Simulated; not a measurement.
**BaTiO3: response to strain**

BaTiO3 is deformed so: zz strain of -3 %. What stress and forces result, by LAPW, PAW and all-electron datasets made for the crystal?

Method: DFT PBEsol, scalar-relativistic.

### 1 The starting structure

Symmetry: Amm2, No. 38, orthorhombic system. The conventional cell has a = 3.984 Å, b = 5.674 Å, c = 5.692 Å, α = 90.00°, β = 90.00°, γ = 90.00°. Ba (site symmetry mm2) has 12 O at 2.80 to 2.89 Å as nearest neighbours. Around Ti (site symmetry mm2) lie 6 O at 1.95 to 2.07 Å. O (site symmetry mm2) is surrounded by 2 Ti at 1.99 Å and 4 Ba at 2.80 to 2.89 Å. O (site symmetry m) has 2 Ti at 1.95 to 2.07 Å and 4 Ba at 2.82 to 2.84 Å as nearest neighbours.

As a file:

```
Ba Ti O
1.0
     3.98410    0.00000    0.00000
     0.00000    2.83705    2.84580
     0.00000   -2.83705    2.84580
Ba Ti O
1 1 3
Direct
  0.00000 0.00000 0.00000
  0.50000 0.50790 0.50790
  0.00000 0.49210 0.49210
  0.50000 0.50251 0.99371
  0.50000 0.99371 0.50251
```

Atoms are numbered in the order of the input: Ba1, Ti2, O3, O4, O5.

### 2 After the deformation

Space group Amm2 before, Amm2 after.

### 3 Full-potential LAPW

Contents of input.yaml:

```yaml
crystal:
  lattice:
    - [3.9841, 0.0, 0.0]
    - [0.0, 2.83705, 2.760426]
    - [0.0, -2.83705, 2.760426]
  atoms:
    - { symbol: Ba, position: [0.0, 0.0, 0.0] }
    - { symbol: Ti, position: [0.5, 0.5079, 0.5079] }
    - { symbol: O, position: [0.0, 0.4921, 0.4921] }
    - { symbol: O, position: [0.5, 0.50251, 0.99371] }
    - { symbol: O, position: [0.5, 0.99371, 0.50251] }
kpoints:
  mp_grid: { grid: [8, 8, 8] }
  band_path:
    path:
      - [0.0, 0.0, 0.0]
      - [0.0, 0.5, -0.5]
      - [0.0, 0.5133218055, -0.4866781945]
      - [0.0, 0.4866781945, 0.4866781945]
      - [0.0, 0.0, 0.0]
      - [0.5, 0.0, 0.0]
      - [0.5, 0.4866781945, 0.4866781945]
      - [0.5, 0.5133218055, -0.4866781945]
      - [0.5, 0.5, -0.5]
    npoints: 5
scf:
  occupations: { method: fermi_dirac, width: 0.05 }
hamiltonian:
  xc: pbesol
  pseudopotentials: { kind: all_electron, lapw: { basis_error: 0.001 } }
output:
  forces: true
  stress: true
  eigenvalues: true
```

Launch:

```
> dft run input.yaml --threads 2 --pin off --max-ram 8192MiB --backend cpu --events-out ev --progress --plain --runs-dir out
```

The program printed, cut to the lines that bear on the results:

```text
LAPW: plane waves up to 10.482 Å⁻¹, error target 1.0e-3 eV per atom; small_component_spin mean_spin; O in spheres of 0.897 Å, 8 of its electrons in bands, Dirac shells []; Ti in spheres of 1.027 Å, 20 of its electrons in bands, Dirac shells []; Ba in spheres of 1.121 Å, 28 of its [...]
Pseudopotentials: kind: all_electron
Pseudopotential: Ba, LAPW, valence charge 28, Koelling and Harmon's equation, gaussian nucleus
Pseudopotential: Ti, LAPW, valence charge 20, Koelling and Harmon's equation, gaussian nucleus
Pseudopotential: O, LAPW, valence charge 8, Koelling and Harmon's equation, gaussian nucleus
Functional definition: PBEsol
[...]
Crystal: 5 atoms, lattice volume = 62.403 Å³
Basis set: ecut = 418.6102014610177 eV, 1217 PW (Γ), exchange–correlation at level 2
Bands: 44, of which v1, the nominal top of the filled ones, is band 36 counted from 1 (35 counted from 0)
Symmetry: 4 space group operations
Space group: Amm2 (ITA 38), of the structure as read, at distance tolerance 4.0e-5 Å
k-points: 105 of 512 (time reversal used)
[...]
SCF iter   1: F=—  HF=-250632.685180 eV  |F-HF|=—  |Δ(HF+E_count)|=         —  Δρ=1.35e-1  dr2=1.33e1  ethr=1.85e-2  ⟨swp⟩=2.0  Hψ=29978  notcnv=0
[...]
the basis was enlarged: its passes take 4.2 MiB over the memory plan, 2 of 2 planned eigensolver slots
[...]
SCF iter  12: F=-250626.743755 eV  HF=-250626.743755 eV  |F-HF|=4.20e-8  |Δ(HF+E_count)|=   1.22e-7  Δρ=7.07e-6  dr2=3.48e-8  ethr=6.25e-10  ⟨swp⟩=3.0  Hψ=14833  notcnv=0
[...]
NSCF: frozen V_eff on 41 k-points
SCF converged after 12 iterations
Free energy (F): -250626.743755 eV
[...]
E sigma→0 (E₀):  -250626.743755 eV
Fermi energy:    13.529144 eV
[...]
--- Forces (eV/Å), atoms counted from 1 ---
  atom   1  Ba    -0.00000000     0.00000000     0.07590554
  atom   2  Ti    -0.00000000     0.00000000     0.05349149
  atom   3  O     -0.00000000     0.00000000     0.11519034
  atom   4  O      0.00000000    -0.03991935    -0.12231301
  atom   5  O      0.00000000     0.03991935    -0.12231301
[...]
--- Stress (GPa, compression-positive) ---
       -0.435972       0.000000       0.000000
        0.000000      -1.827667      -0.000000
        0.000000      -0.000000       5.068529
  P = ⅓ Tr σ = 0.9350 GPa (9.350 kbar)
--- Band table (eV; the first three rows and the last of 105) ---
[...]
```

It took 84 s on 2 threads of Intel Xeon 6975P-C (Granite Rapids), shared host; peak memory 1 GiB.


### 4 Frozen-core PAW

Contents of input.yaml:

```yaml
crystal:
  lattice:
    - [3.9841, 0.0, 0.0]
    - [0.0, 2.83705, 2.760426]
    - [0.0, -2.83705, 2.760426]
  atoms:
    - { symbol: Ba, position: [0.0, 0.0, 0.0] }
    - { symbol: Ti, position: [0.5, 0.5079, 0.5079] }
    - { symbol: O, position: [0.0, 0.4921, 0.4921] }
    - { symbol: O, position: [0.5, 0.50251, 0.99371] }
    - { symbol: O, position: [0.5, 0.99371, 0.50251] }
kpoints:
  mp_grid: { grid: [8, 8, 8] }
scf:
  occupations: { method: fermi_dirac, width: 0.05 }
hamiltonian:
  xc: pbesol
  pseudopotentials: { kind: paw }
output:
  forces: true
  stress: true
  eigenvalues: true
  efg: { contact_densities: true }
```

Launch:

```
> dft run input.yaml --threads 2 --pin off --max-ram 8192MiB --backend cpu --events-out ev --progress --plain --runs-dir out
```

The program printed:

```text
Ba: output.efg is read without spin–orbit coupling, which moves field gradients at and beside such atoms by some per cent and up to a factor of two; PAW files take it under magnetization.noncollinear and magnetization.spin_orbit
Engine: dft
Pseudopotentials: kind: paw
Pseudopotential: Ba, paw, valence charge 10, recommended cutoff 420 eV (normal)
Pseudopotential: Ti, paw, valence charge 12, recommended cutoff 420 eV (normal)
Pseudopotential: O, paw, valence charge 6, recommended cutoff 420 eV (normal)
[... 1 set-up line as earlier in the session ...]
  exchange = pbesol_x
  correlation = pbesol_c
Crystal: 5 atoms, lattice volume = 62.403 Å³
Basis set: ecut = 420 eV, 1225 PW (Γ), exchange–correlation on 54×54×54 points (8 copies of the dense FFT grid, shifted against one another)
Bands: 25, of which v1, the nominal top of the filled ones, is band 20 counted from 1 (19 counted from 0)
[... 2 set-up lines as earlier in the session ...]
k-points: 105 of 512 (time reversal used)
Non-local potential: Ba, projectors of the file, l = 0: 3, l = 1: 2, l = 2: 2, l = 3: 2
Non-local potential: Ti, projectors of the file, l = 0: 3, l = 1: 2, l = 2: 3, l = 3: 1
Non-local potential: O, projectors of the file, l = 0: 2, l = 1: 2, l = 2: 1
PAW form: soft (Blöchl's): semilocal exchange-correlation on the pseudo side does not see the compensation charge
PAW frozen core: Ba, regenerated for the run's functional, and the local potential with it (the file was generated under x = pbe(κ = 0.804, μ = 0.2195149727645171), c = pbe(β = 0.06672455060314922))
PAW frozen core: Ti, regenerated for the run's functional, and the local potential with it (the file was generated under x = pbe(κ = 0.804, μ = 0.2195149727645171), c = pbe(β = 0.06672455060314922))
PAW frozen core: O, regenerated for the run's functional, and the local potential with it (the file was generated under x = pbe(κ = 0.804, μ = 0.2195149727645171), c = pbe(β = 0.06672455060314922))
PAW one-centre angular grid: Ba, 194 points (default); XC on 64 Gauss nodes
PAW one-centre angular grid: Ti, 590 points (default); XC on 64 Gauss nodes
PAW one-centre angular grid: O, 110 points (default); XC on 64 Gauss nodes
Initial density: superposition of atomic densities (neutral atoms: chi_scale 0, normalization atom), corrected by the library's trained network
Initial wavefunctions: pseudopotential atomic-orbital guess
Functional: x = pbesol(κ = 0.804, μ = 0.12345679012345678), c = pbesol(β = 0.046)
SCF iter   1: F=—  HF=-10027.476438 eV  |F-HF|=—  |Δ(HF+E_count)|=         —  Δρ=1.70e-2  dr2=1.54e-1  ethr=1.77e-3  ⟨swp⟩=6.2  Hψ=13133  notcnv=0
preconditioner: auto → Resta (q_TF=auto, 2.533 Å⁻¹)  ε∞=5.9  [insulator: Δε(μ)=1.710 eV  Ē_g=11.999 eV  σ=0.050 eV  W_gap=1.00  n_scr=18 (ndim 8)  ℏωp=26.6 eV  f_vac=0.000  D(μ)=0.00/eV (n_scr^D=0)  ε∞_Penn≈5.9]
SCF iter   2: F=—  HF=-10027.444860 eV  |F-HF|=—  |Δ(HF+E_count)|=   3.16e-2  Δρ=4.44e-3  dr2=1.46e-2  ethr=3.86e-4  ⟨swp⟩=2.3  Hψ=4829  notcnv=0  defer=79
SCF iter   3: F=—  HF=-10027.443106 eV  |F-HF|=—  |Δ(HF+E_count)|=   1.75e-3  Δρ=1.48e-3  dr2=1.66e-3  ethr=3.65e-5  ⟨swp⟩=2.4  Hψ=3778  notcnv=0  defer=80
SCF iter   4: F=—  HF=-10027.442892 eV  |F-HF|=—  |Δ(HF+E_count)|=   2.14e-4  Δρ=1.42e-4  dr2=1.23e-5  ethr=4.16e-6  ⟨swp⟩=1.9  Hψ=3312  notcnv=0  defer=80
SCF iter   5: F=—  HF=-10027.442644 eV  |F-HF|=—  |Δ(HF+E_count)|=   2.48e-4  Δρ=2.77e-5  dr2=5.31e-7  ethr=3.06e-8  ⟨swp⟩=2.0  Hψ=4601  notcnv=0  defer=80
SCF iter   6: F=-10027.442644 eV  HF=-10027.442644 eV  |F-HF|=4.71e-9  |Δ(HF+E_count)|=   4.02e-8  Δρ=7.64e-6  dr2=2.09e-8  ethr=2.50e-10  ⟨swp⟩=9.3  Hψ=14755  notcnv=0
SCF 1 converged in 6 iterations: F = -10027.442644 eV  dr2 = 2.09e-8
SCF converged after 6 iterations
Free energy (F): -10027.442644 eV
Harris-Foulkes:  -10027.442644 eV  (|F-HF|=4.71e-9)
Internal energy: -10027.442644 eV  (E = F + TS)
E sigma→0 (E₀):  -10027.442644 eV
Fermi energy:    11.523721 eV
--- Per-component energies (eV) ---
  E_band       = -127.894959
  E_kinetic    = 969.874441
  E_local      = -2060.293129  (includes V_loc(G=0)·N_el)
  E_nonlocal   = 207.079392
  E_hartree    = 804.626481
  E_xc         = -486.909920
  E_vxc        = -543.982310  (∫ρ·V_xc dr)
  E_paw        = -6616.988463  (= ΣΔE_a)
  E_vpaw       = -309.837316  (= ΣTr[D̂ρ^β])
  E_aug_tail   = 0.007420  (compensation charges beyond the density's cutoff)
  E_ewald      = -2845.235547
  E_core_change = 0.396681  (= ΣΔE_core)
  E_smearing   = -0.000000  (= −TS)
  E_closure    = 0.000000  (closes the sum)
  Σ components = -10027.442644   (vs F -10027.442644, Δ=0.00e0)
--- Forces (eV/Å), atoms counted from 1 ---
  atom   1  Ba    -0.00000000     0.00000000     0.07583354
  atom   2  Ti    -0.00000000     0.00000000     0.04876556
  atom   3  O     -0.00000000     0.00000000     0.11548846
  atom   4  O     -0.00000000    -0.04223488    -0.12005317
  atom   5  O     -0.00000000     0.04223488    -0.12005317
  max |Σ_I F_I| component: 1.88e-5 eV/Å
--- Stress (GPa, compression-positive) ---
       -0.448118       0.000000       0.000000
        0.000000      -1.831947      -0.000000
        0.000000      -0.000000       5.064798
  P = ⅓ Tr σ = 0.9282 GPa (9.282 kbar)
--- PAW observables at the nuclei: V_zz in 10²¹ V/m², potentials from the cell's mean, atoms counted from 1 ---
  atom   1  Ba V_zz =    -2.109983   η = 0.6018   by run symmetry: allowed
            electrostatic potential = -9628.604916 V   contact ρ = 2062633.754961 e/Å³
  atom   2  Ti V_zz =    -0.988613   η = 0.5185   by run symmetry: allowed
            electrostatic potential = -2530.545361 V   contact ρ = 56645.025653 e/Å³
  atom   3  O  V_zz =    +2.519871   η = 0.0300   by run symmetry: allowed
            electrostatic potential = -627.991723 V   contact ρ = 2143.772676 e/Å³
  atom   4  O  V_zz =    +1.923006   η = 0.2039   by run symmetry: allowed
            electrostatic potential = -627.960725 V   contact ρ = 2143.836727 e/Å³
  atom   5  O  V_zz =    +1.923006   η = 0.2039   by run symmetry: allowed
            electrostatic potential = -627.960725 V   contact ρ = 2143.836727 e/Å³
--- Band table (eV; the first three rows and the last of 105) ---
  k-point 0: bands = ["-45.5720", "-21.9460", "-21.9269", "-21.9217", "-13.9744", "-6.2760", "-5.6203", "-5.5759", "0.7809", "0.8000", "0.8747", "8.2044", "8.2759", "8.3873", "9.3234", "9.3277", "9.3903", "10.3618", "10.3677", "10.5114", "12.4583", "12.4648", "12.4666", "14.7849", "14.8427"]
  k-point 1: bands = ["-45.5719", "-21.9515", "-21.9303", "-21.9213", "-13.9534", "-6.2851", "-5.6079", "-5.5717", "0.8276", "0.8341", "0.9218", "7.9912", "8.2229", "8.2760", "9.1198", "9.1468", "9.2720", "10.0303", "10.2568", "10.3472", "12.4801", "12.7817", "12.7868", "14.7988", "15.2634"]
  k-point 2: bands = ["-45.5715", "-21.9704", "-21.9328", "-21.9203", "-13.9018", "-6.3672", "-5.5707", "-5.4967", "0.8964", "0.9242", "1.0738", "7.3505", "8.0442", "8.0970", "8.7790", "8.8529", "8.9899", "9.3429", "10.0527", "10.1097", "12.5289", "13.4459", "13.4568", "14.8017", "16.0525"]
  k-point 104: bands = ["-45.5689", "-21.9994", "-21.9841", "-21.9717", "-13.6613", "-5.3670", "-5.2984", "-5.2929", "-0.0174", "0.0120", "0.0163", "5.9942", "6.6068", "6.7044", "8.1580", "8.1602", "8.3402", "10.5097", "10.5528", "10.5632", "14.9080", "14.9946", "14.9979", "17.2573", "17.4670"]
```

Run time: 5.8 s. Hardware: 2 threads of Intel Xeon 6975P-C (Granite Rapids), shared host; peak memory 0.59 GiB.

In short: pressure 0.93 GPa; gap on the k mesh 1.90 eV; largest force 0.127 eV/Å; Vzz Ba1 -2.11 (η = 0.60), Ti2 -0.99 (η = 0.52), O3 2.52 (η = 0.03), O4 1.92 (η = 0.20) (10²¹ V/m²).

(Continued in part 2 of 2.)
